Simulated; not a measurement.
# BeBH3 (singlet): one geometry, many settings at scale of all distances = 0.874

What do other methods and options give for BeBH3 (singlet) at this geometry, and how long do they take?

The runs use an electronic-structure code, Gaussian basis; the settings change from run to run.

19 further runs of the same task are left out: 6 for a known fault of the program, 10 that didn't finish, 3 set aside as unsound or not needed. Runs told in other sessions of the task aren't counted.

## 1. What is computed

The geometry derives from a PBE0/def2-TZVP stationary point (not a proven minimum). All distances are scaled together.

5 atoms, charge 0, spin multiplicity 1.

Atoms are counted from 1 here; the program's logs count them from 0.

Bond lengths: B1–Be2 1.637 Å, B1–H3 1.050 Å, B1–H4 1.050 Å, Be2–H5 1.172 Å. Angles: Be2–B1–H3 123.4°, Be2–B1–H4 123.4°, H3–B1–H4 113.2°, B1–Be2–H5 180.0°.

## 2. MP2 on UHF/6-31G

in.yaml

```yaml
crystal:
  periodic: [false, false, false]
  atoms:
    - {symbol: B, position_ang: [0.000000, 0.000000, 0.718685]}
    - {symbol: Be, position_ang: [0.000000, 0.000000, -0.918458]}
    - {symbol: H, position_ang: [0.000000, 0.876780, 1.297147]}
    - {symbol: H, position_ang: [0.000000, -0.876780, 1.297147]}
    - {symbol: H, position_ang: [0.000000, 0.000000, -2.090692]}
basis:
  gaussian: {orbitals: 6-31G}
magnetization: {spin_polarized: true, initial_magnetization: 0}
correlation: {method: mp2, electrons: all}
```

Launch:

```sh
> dft run in.yaml --threads 1 --pin off --events-out ev --progress --plain --max-ram 2393MiB
```

Standard output:

```text
Functional definition: HF
  name "HF"
  cite "Fock, Z. Phys. 61, 126 (1930) doi:10.1007/BF01340294"
  parent pbe
  exchange = exact_x
  correlation = 0
347 factors; integrals over basis functions are off by at most 1.7e-4 eV
mean field evaluation 1: about -1113.2037 eV, gradient 7.7e0 eV
mean field evaluation 2: about -1113.1971 eV, gradient 7.7e0 eV
mean field evaluation 4: about -1113.7114 eV, gradient 1.5e-1 eV
mean field evaluation 8: about -1113.7114 eV, gradient 1.9e-4 eV
mean field evaluation 16: about -1113.5029 eV, gradient 1.4e0 eV
mean field -1113.71138953 eV, -40.9281386647 hartree, gradient 1.3e-6 eV, S^2 0.000000; 2 other end points of the search recorded, 0 dependent functions left out
reference -1113.71138953 eV, -40.9281386647 hartree; 6, 6 occupied and 18, 18 virtual orbitals, 347 factors
second order -1.96503921 eV of doubles, -0.00000000 eV of singles
Total energy: -1115.67642875 eV, -41.0003525239 hartree
```

Run time: 0.21 s. Hardware: 1 thread of Arm Neoverse V1, shared host.

From the report: ⟨S²⟩ of the determinant 0.000 (pure singlet: 0.00).

## 3. CASCI(8,6)/6-31G

Edit in.yaml of step 2 so:

```diff
@@ -10,3 +10,2 @@
   gaussian: {orbitals: 6-31G}
-magnetization: {spin_polarized: true, initial_magnetization: 0}
-correlation: {method: mp2, electrons: all}
+correlation: {active_space: {window: {electrons: 8, orbitals: 6}, fixed_orbitals: true}}
```

Same command.

Standard output:

```text
Functional definition: HF
  name "HF"
  cite "Fock, Z. Phys. 61, 126 (1930) doi:10.1007/BF01340294"
  parent pbe
  exchange = exact_x
  correlation = 0
347 factors; integrals over basis functions are off by at most 1.7e-4 eV
mean field evaluation 1: about -1113.2037 eV, gradient 1.1e1 eV
mean field evaluation 2: about -1113.1971 eV, gradient 1.1e1 eV
mean field evaluation 4: about -1113.7114 eV, gradient 2.2e-1 eV
mean field evaluation 8: about -1113.7114 eV, gradient 8.1e-5 eV
mean field -1113.71138953 eV, -40.9281386647 hartree, gradient 1.6e-6 eV, S^2 0.000000; 0 other end points of the search recorded, 0 dependent functions left out
reference -1113.71138953 eV, -40.9281386647 hartree; 6, 6 occupied and 18, 18 virtual orbitals, 347 factors
state -1113.87252514 eV, -40.9340602889 hartree
Total energy: -1113.87252514 eV, -40.9340602889 hartree
```

Wall time 0.15 s (1 thread of Arm Neoverse V1, shared host).

From the report: 65 determinants; active occupations 2.00, 2.00, 2.00, 1.98, 0.01, 0.00.

## 4. NEVPT4(SD)(2,2)/6-31G

Edit in.yaml of step 3 so:

```diff
@@ -10,2 +10,2 @@
   gaussian: {orbitals: 6-31G}
-correlation: {active_space: {window: {electrons: 8, orbitals: 6}, fixed_orbitals: true}}
+correlation: {method: fic_nevpt4_sd, electrons: outside_noble_gas, active_space: {window: {electrons: 2, orbitals: 2}}}
```

Launched as before.

Standard output:

```text
Functional definition: HF
  name "HF"
  cite "Fock, Z. Phys. 61, 126 (1930) doi:10.1007/BF01340294"
  parent pbe
  exchange = exact_x
  correlation = 0
347 factors; integrals over basis functions are off by at most 1.7e-4 eV
mean field evaluation 1: about -1113.2037 eV, gradient 1.1e1 eV
mean field evaluation 2: about -1113.1971 eV, gradient 1.1e1 eV
mean field evaluation 4: about -1113.7114 eV, gradient 2.2e-1 eV
mean field evaluation 8: about -1113.7114 eV, gradient 8.1e-5 eV
mean field -1113.71138953 eV, -40.9281386647 hartree, gradient 1.6e-6 eV, S^2 0.000000; 0 other end points of the search recorded, 0 dependent functions left out
reference -1113.71138953 eV, -40.9281386647 hartree; 6, 6 occupied and 18, 18 virtual orbitals, 347 factors
state -1114.02392194 eV, -40.9396240186 hartree
state -1114.02392194 eV, -40.9396240186 hartree; corrected -1116.15963268 eV, -41.0181099409 hartree
state -1114.01845147 eV, -40.9394229827 hartree
state -1114.01845147 eV, -40.9394229827 hartree; corrected -1116.15269467 eV, -41.0178549737 hartree
state -1114.02392194 eV, -40.9396240186 hartree; corrected -1116.15963268 eV, -41.0181099409 hartree
state -1113.90905868 eV, -40.9354028719 hartree
state -1113.90905868 eV, -40.9354028719 hartree; corrected -1116.17156697 eV, -41.0185485180 hartree
state -1113.90905868 eV, -40.9354028719 hartree; corrected -1116.17156697 eV, -41.0185485180 hartree
the orbitals are reached from a further start. From the first start the search ends at -1114.02392090 eV, -40.9396239804 hartree
WARN: the results are in doubt because another end's mean lies 0.115 eV lower, and its corrected mean 0.012 eV higher
Total energy: -1116.17156697 eV, -41.0185485180 hartree
In doubt: another end's mean lies 0.115 eV lower, and its corrected mean 0.012 eV higher
```

Run time: 0.73 s. Hardware: 1 thread of Arm Neoverse V1, shared host.

From the report: 2 determinants; active occupations 1.97, 0.03. The program marks this result as in doubt; its last lines say why.

## 5. CISD/def2-SVPD

Edit in.yaml of step 4 so:

```diff
@@ -9,3 +9,3 @@
 basis:
-  gaussian: {orbitals: 6-31G}
-correlation: {method: fic_nevpt4_sd, electrons: outside_noble_gas, active_space: {window: {electrons: 2, orbitals: 2}}}
+  gaussian: {orbitals: def2-SVPD}
+correlation: {active_space: {ras: {orbitals: [6, 0, 50], electrons: 12, max_holes: 2, max_particles: 2}, fixed_orbitals: true}}
```

Same command.

Standard output:

```text
Functional definition: HF
  name "HF"
  cite "Fock, Z. Phys. 61, 126 (1930) doi:10.1007/BF01340294"
  parent pbe
  exchange = exact_x
  correlation = 0
590 factors; integrals over basis functions are off by at most 7.1e-4 eV
mean field evaluation 1: about -1112.4751 eV, gradient 1.2e1 eV
mean field evaluation 2: about -1112.5088 eV, gradient 1.2e1 eV
mean field evaluation 4: about -1113.1030 eV, gradient 3.1e-1 eV
mean field evaluation 8: about -1113.1034 eV, gradient 2.0e-4 eV
mean field -1113.10337844 eV, -40.9057946692 hartree, gradient 1.9e-6 eV, S^2 0.000000; 0 other end points of the search recorded, 0 dependent functions left out
reference -1113.10337844 eV, -40.9057946692 hartree; 6, 6 occupied and 50, 50 virtual orbitals, 590 factors
state -1117.20557296 eV, -41.0565475373 hartree
Total energy: -1117.20557296 eV, -41.0565475373 hartree
```

Run time: 1.8 s. Hardware: 1 thread of Arm Neoverse V1, shared host.

From the report: 37,743 determinants.

## 6. MP2 on RHF/def2-mTZVP

Edit in.yaml of step 5 so:

```diff
@@ -9,3 +9,6 @@
 basis:
-  gaussian: {orbitals: def2-SVPD}
-correlation: {active_space: {ras: {orbitals: [6, 0, 50], electrons: 12, max_holes: 2, max_particles: 2}, fixed_orbitals: true}}
+  gaussian: {orbitals: def2-mTZVP}
+magnetization: {spin_polarized: false}
+correlation: {method: mp2, electrons: outside_noble_gas}
+scf: {lower_state_search: off}
+output: {forces: true}
```

Launched as before.

Standard output:

```text
Functional definition: HF
  name "HF"
  cite "Fock, Z. Phys. 61, 126 (1930) doi:10.1007/BF01340294"
  parent pbe
  exchange = exact_x
  correlation = 0
these checks for a lower state are left out or cut short: starts, cluster_reference, orbital_swaps, neighbouring_geometries, increment
430 factors; integrals over basis functions are off by at most 8.8e-4 eV
mean field evaluation 1: about -1113.5887 eV, gradient 1.3e1 eV
mean field evaluation 2: about -1113.5874 eV, gradient 1.3e1 eV
mean field evaluation 4: about -1114.2476 eV, gradient 5.1e-1 eV
mean field evaluation 8: about -1114.2485 eV, gradient 6.8e-5 eV
mean field -1114.24851907 eV, -40.9478778109 hartree, gradient 1.4e-6 eV, S^2 0.000000; 0 other end points of the search recorded, 0 dependent functions left out
2 core orbitals not correlated: weight in the atoms' cores, before any rotation towards them, 1.000 or more for the frozen orbitals, at most 0.000 for the correlated occupied ones
reference -1114.24851907 eV, -40.9478778109 hartree; 4, 4 occupied and 33, 33 virtual orbitals, 430 factors
second order -2.65078664 eV of doubles, -0.00000000 eV of singles
the calculation of the forces begins
Total energy: -1116.89930571 eV, -41.0452924234 hartree
Atom 0 at     0.000000     0.000000     0.718685 Å, force     0.000000     0.000000    -0.978781 eV/Å
Atom 1 at     0.000000     0.000000    -0.918458 Å, force    -0.000000    -0.000000    -0.762239 eV/Å
Atom 2 at     0.000000     0.876780     1.297147 Å, force    -0.000000     4.112088     2.747741 eV/Å
Atom 3 at     0.000000    -0.876780     1.297147 Å, force    -0.000000    -4.112088     2.747741 eV/Å
Atom 4 at     0.000000     0.000000    -2.090692 Å, force    -0.000000    -0.000000    -3.754462 eV/Å
Dipole moment:    -0.000000    -0.000000     0.080490 e Å
Checks for a lower state left out: starts, cluster_reference, orbital_swaps, neighbouring_geometries, increment
```

It took 0.33 s on 1 thread of Arm Neoverse V1, shared host.

## 7. MP2 on UHF/6-31G

Edit in.yaml of step 6 so:

```diff
@@ -9,4 +9,4 @@
 basis:
-  gaussian: {orbitals: def2-mTZVP}
-magnetization: {spin_polarized: false}
+  gaussian: {orbitals: 6-31G}
+magnetization: {spin_polarized: true, initial_magnetization: 0}
 correlation: {method: mp2, electrons: outside_noble_gas}
```

Same command.

Standard output:

```text
Functional definition: HF
  name "HF"
  cite "Fock, Z. Phys. 61, 126 (1930) doi:10.1007/BF01340294"
  parent pbe
  exchange = exact_x
  correlation = 0
these checks for a lower state are left out or cut short: starts, cluster_reference, orbital_swaps, neighbouring_geometries, increment
347 factors; integrals over basis functions are off by at most 1.7e-4 eV
mean field evaluation 1: about -1113.2037 eV, gradient 7.7e0 eV
mean field evaluation 2: about -1113.1971 eV, gradient 7.7e0 eV
mean field evaluation 4: about -1113.7114 eV, gradient 1.5e-1 eV
mean field evaluation 8: about -1113.7114 eV, gradient 1.9e-4 eV
mean field -1113.71138953 eV, -40.9281386647 hartree, gradient 1.3e-6 eV, S^2 0.000000; 0 other end points of the search recorded, 0 dependent functions left out
2 core orbitals not correlated: weight in the atoms' cores, before any rotation towards them, 1.000 or more for the frozen orbitals, at most 0.000 for the correlated occupied ones
reference -1113.71138953 eV, -40.9281386647 hartree; 4, 4 occupied and 18, 18 virtual orbitals, 347 factors
second order -1.89938708 eV of doubles, -0.00000000 eV of singles
the calculation of the forces begins
Total energy: -1115.61077662 eV, -40.9979398525 hartree
Atom 0 at     0.000000     0.000000     0.718685 Å, force     0.000000    -0.000000    -1.200515 eV/Å
Atom 1 at     0.000000     0.000000    -0.918458 Å, force    -0.000000     0.000000    -1.084973 eV/Å
Atom 2 at     0.000000     0.876780     1.297147 Å, force    -0.000000     4.581630     3.045341 eV/Å
Atom 3 at     0.000000    -0.876780     1.297147 Å, force    -0.000000    -4.581630     3.045341 eV/Å
Atom 4 at     0.000000     0.000000    -2.090692 Å, force    -0.000000    -0.000000    -3.805195 eV/Å
Dipole moment:     0.000000     0.000000     0.092928 e Å
Checks for a lower state left out: starts, cluster_reference, orbital_swaps, neighbouring_geometries, increment
```

Run time: 0.24 s. Hardware: 1 thread of Arm Neoverse V1, shared host.

From the report: ⟨S²⟩ of the determinant 0.000 (pure singlet: 0.00).

## 8. CCSD on UHF/def2-mTZVP

Edit in.yaml of step 7 so:

```diff
@@ -9,6 +9,6 @@
 basis:
-  gaussian: {orbitals: 6-31G}
+  gaussian: {orbitals: def2-mTZVP}
 magnetization: {spin_polarized: true, initial_magnetization: 0}
-correlation: {method: mp2, electrons: outside_noble_gas}
-scf: {lower_state_search: off}
+correlation: {method: ccsd, electrons: valence}
+scf: {omitted_lower_state_checks: [cluster_reference]}
 output: {forces: true}
```

Launched as before.

Standard output:

```text
Functional definition: HF
  name "HF"
  cite "Fock, Z. Phys. 61, 126 (1930) doi:10.1007/BF01340294"
  parent pbe
  exchange = exact_x
  correlation = 0
these checks for a lower state are left out or cut short: cluster_reference
430 factors; integrals over basis functions are off by at most 8.8e-4 eV
mean field evaluation 1: about -1113.5887 eV, gradient 9.3e0 eV
mean field evaluation 2: about -1113.5874 eV, gradient 9.3e0 eV
mean field evaluation 4: about -1114.2476 eV, gradient 3.6e-1 eV
mean field evaluation 8: about -1114.2485 eV, gradient 4.9e-5 eV
mean field evaluation 16: about -1114.0359 eV, gradient 1.4e0 eV
mean field -1114.24851907 eV, -40.9478778109 hartree, gradient 1.0e-6 eV, S^2 0.000000; 2 other end points of the search recorded, 0 dependent functions left out
1 core orbitals not correlated: weight in the atoms' cores, before any rotation towards them, 1.000 or more for the frozen orbitals, at most 0.000 for the correlated occupied ones
reference -1114.24851907 eV, -40.9478778109 hartree; 5, 5 occupied and 33, 33 virtual orbitals, 430 factors
second order -3.00841374 eV of doubles, -0.00000000 eV of singles
cycle   1  -3.52286067 eV  change   -5.1e-1 eV  update   5.1e-2
cycle   2  -3.71473220 eV  change   -1.9e-1 eV  update   2.0e-2
cycle   3  -3.72027121 eV  change   -5.5e-3 eV  update   5.5e-3
cycle   4  -3.72065144 eV  change   -3.8e-4 eV  update   1.7e-3
cycle   5  -3.72090133 eV  change   -2.5e-4 eV  update   6.9e-4
cycle   6  -3.72087218 eV  change    2.9e-5 eV  update   2.5e-4
cycle   7  -3.72090941 eV  change   -3.7e-5 eV  update   8.8e-5
cycle   8  -3.72092448 eV  change   -1.5e-5 eV  update   2.9e-5
cycle   9  -3.72091636 eV  change    8.1e-6 eV  update   8.9e-6
cycle  10  -3.72091535 eV  change    1.0e-6 eV  update   3.2e-6
cycle  11  -3.72091506 eV  change    2.9e-7 eV  update   1.3e-6
cycle  12  -3.72091523 eV  change   -1.6e-7 eV  update   3.9e-7
the calculation of the forces begins
Total energy: -1117.96943429 eV, -41.0846189234 hartree
Atom 0 at     0.000000     0.000000     0.718685 Å, force     0.000000     0.000000    -1.199859 eV/Å
Atom 1 at     0.000000     0.000000    -0.918458 Å, force     0.000000     0.000000    -0.553594 eV/Å
Atom 2 at     0.000000     0.876780     1.297147 Å, force    -0.000000     4.160698     2.780588 eV/Å
Atom 3 at     0.000000    -0.876780     1.297147 Å, force     0.000000    -4.160698     2.780588 eV/Å
Atom 4 at     0.000000     0.000000    -2.090692 Å, force    -0.000000    -0.000000    -3.807723 eV/Å
Dipole moment:     0.000000    -0.000000     0.079401 e Å
Checks for a lower state left out: cluster_reference
```

Wall time 1.8 s (1 thread of Arm Neoverse V1, shared host).

From the report: ⟨S²⟩ of the determinant 0.000 (pure singlet: 0.00); correlation -3.7209 eV; T1 0.008; largest double amplitude 0.05.

## 9. MP2 on UHF/cc-pVDZ

Edit in.yaml of step 8 so:

```diff
@@ -9,6 +9,5 @@
 basis:
-  gaussian: {orbitals: def2-mTZVP}
+  gaussian: {orbitals: cc-pVDZ}
 magnetization: {spin_polarized: true, initial_magnetization: 0}
-correlation: {method: ccsd, electrons: valence}
-scf: {omitted_lower_state_checks: [cluster_reference]}
+correlation: {method: mp2, electrons: valence}
 output: {forces: true}
```

The command is unchanged.

Standard output:

```text
Functional definition: HF
  name "HF"
  cite "Fock, Z. Phys. 61, 126 (1930) doi:10.1007/BF01340294"
  parent pbe
  exchange = exact_x
  correlation = 0
389 factors; integrals over basis functions are off by at most 1.2e-3 eV
mean field evaluation 1: about -1113.4109 eV, gradient 8.3e0 eV
mean field evaluation 2: about -1113.4418 eV, gradient 8.3e0 eV
mean field evaluation 4: about -1114.0242 eV, gradient 2.0e-1 eV
mean field evaluation 8: about -1114.0244 eV, gradient 7.2e-4 eV
mean field evaluation 16: about -1114.0238 eV, gradient 5.5e-2 eV
mean field -1114.02437940 eV, -40.9396408301 hartree, gradient 4.5e-6 eV, S^2 0.000000; 2 other end points of the search recorded, 0 dependent functions left out
1 core orbitals not correlated: weight in the atoms' cores, before any rotation towards them, 1.000 or more for the frozen orbitals, at most 0.000 for the correlated occupied ones
reference -1114.02437940 eV, -40.9396408301 hartree; 5, 5 occupied and 37, 37 virtual orbitals, 389 factors
second order -3.35346676 eV of doubles, -0.00000000 eV of singles
the calculation of the forces begins
Total energy: -1117.37784616 eV, -41.0628784606 hartree
Atom 0 at     0.000000     0.000000     0.718685 Å, force    -0.000000    -0.000000    -1.462184 eV/Å
Atom 1 at     0.000000     0.000000    -0.918458 Å, force     0.000000     0.000000    -1.177130 eV/Å
Atom 2 at     0.000000     0.876780     1.297147 Å, force    -0.000000     4.805908     3.213756 eV/Å
Atom 3 at     0.000000    -0.876780     1.297147 Å, force     0.000000    -4.805908     3.213756 eV/Å
Atom 4 at     0.000000     0.000000    -2.090692 Å, force     0.000000    -0.000000    -3.788197 eV/Å
Dipole moment:     0.000000    -0.000000     0.081251 e Å
```

Run time: 0.43 s. Hardware: 1 thread of Arm Neoverse V1, shared host.

From the report: ⟨S²⟩ of the determinant 0.000 (pure singlet: 0.00).

## 10. BCCD on RHF/6-31G

Edit in.yaml of step 9 so:

```diff
@@ -9,5 +9,6 @@
 basis:
-  gaussian: {orbitals: cc-pVDZ}
-magnetization: {spin_polarized: true, initial_magnetization: 0}
-correlation: {method: mp2, electrons: valence}
-output: {forces: true}
+  gaussian: {orbitals: 6-31G}
+magnetization: {spin_polarized: false}
+hamiltonian: {pseudopotentials: {relativity: scalar}}
+correlation: {method: bccd, electrons: outside_noble_gas}
+scf: {lower_state_search: off}
```

The command is unchanged.

Standard output:

```text
Functional definition: HF
  name "HF"
  cite "Fock, Z. Phys. 61, 126 (1930) doi:10.1007/BF01340294"
  parent pbe
  exchange = exact_x
  correlation = 0
these checks for a lower state are left out or cut short: stability, starts, cluster_reference, orbital_swaps, neighbouring_geometries, increment
347 factors; integrals over basis functions are off by at most 1.7e-4 eV
mean field evaluation 1: about -1113.4497 eV, gradient 1.1e1 eV
mean field evaluation 2: about -1113.4431 eV, gradient 1.1e1 eV
mean field evaluation 4: about -1113.9571 eV, gradient 2.2e-1 eV
mean field evaluation 8: about -1113.9572 eV, gradient 8.1e-5 eV
mean field -1113.95718255 eV, -40.9371713915 hartree, gradient 1.6e-6 eV, S^2 0.000000; 0 other end points of the search recorded, 0 dependent functions left out
2 core orbitals not correlated: weight in the atoms' cores, before any rotation towards them, 1.000 or more for the frozen orbitals, at most 0.000 for the correlated occupied ones
reference -1113.95718255 eV, -40.9371713915 hartree; 4, 4 occupied and 18, 18 virtual orbitals, 347 factors
second order -1.89949954 eV of doubles, -0.00000000 eV of singles
cycle   1  -2.31664025 eV  change   -4.2e-1 eV  update   4.8e-2
cycle   2  -2.48271143 eV  change   -1.7e-1 eV  update   1.9e-2
cycle   3  -2.48598494 eV  change   -3.3e-3 eV  update   5.4e-3
cycle   4  -2.48607025 eV  change   -8.5e-5 eV  update   1.6e-3
cycle   5  -2.48639643 eV  change   -3.3e-4 eV  update   7.1e-4
cycle   6  -2.48632872 eV  change    6.8e-5 eV  update   2.4e-4
cycle   7  -2.48637825 eV  change   -5.0e-5 eV  update   7.5e-5
cycle   8  -2.48638898 eV  change   -1.1e-5 eV  update   2.5e-5
cycle   9  -2.48638002 eV  change    9.0e-6 eV  update   8.6e-6
Total energy: -1116.44356257 eV, -41.0285441718 hartree
Relativity: scalar
Checks for a lower state left out: stability, starts, cluster_reference, orbital_swaps, neighbouring_geometries, increment
```

It took 0.25 s on 1 thread of Arm Neoverse V1, shared host.

From the report: correlation -2.4864 eV; largest double amplitude 0.05.

## 11. The runs in one table

Where basis and cores are those of an earlier FCI/6-31G run (-1116.2498 eV), and the records show the same count of frozen orbitals and kind of state, the miss against it is given; a blank cell means that this couldn't be shown. † marks a result that the program doubts.

```csv
level,correlated,functions,energy (eV),from FCI (meV),time
MP2 on UHF/6-31G,all,24,-1115.6764,,0.21 s
"CASCI(8,6)/6-31G",,24,-1113.8725,2377.3,0.15 s
"NEVPT4(SD)(2,2)/6-31G †",outside noble gas,24,-1116.1716,78.3,0.73 s
CISD/def2-SVPD,all,56,-1117.2056,,1.8 s
MP2 on RHF/def2-mTZVP,outside noble gas,39,-1116.8993,,0.33 s
MP2 on UHF/6-31G,outside noble gas,24,-1115.6108,639.0,0.24 s
CCSD on UHF/def2-mTZVP,valence,39,-1117.9694,,1.8 s
MP2 on UHF/cc-pVDZ,valence,43,-1117.3778,,0.43 s
BCCD on RHF/6-31G (relativity set),outside noble gas,24,-1116.4436,,0.25 s
```

## 12. Summary of results

| quantity | value |
| --- | --- |
| runs | 9 |
| quickest | CASCI(8,6)/6-31G, 0.15 s |
| slowest | CISD/def2-SVPD, 1.8 s |

In words: Total energies in different bases, with other cores or another treatment of relativity can't be set against each other. CISD/def2-SVPD took 12 times as long as CASCI(8,6)/6-31G; the jobs differ in more than the method. Among the correlated runs with a miss given, it spans +78 to +639 meV. Hartree-Fock, CASSCF and CASCI lack dynamic correlation by design.
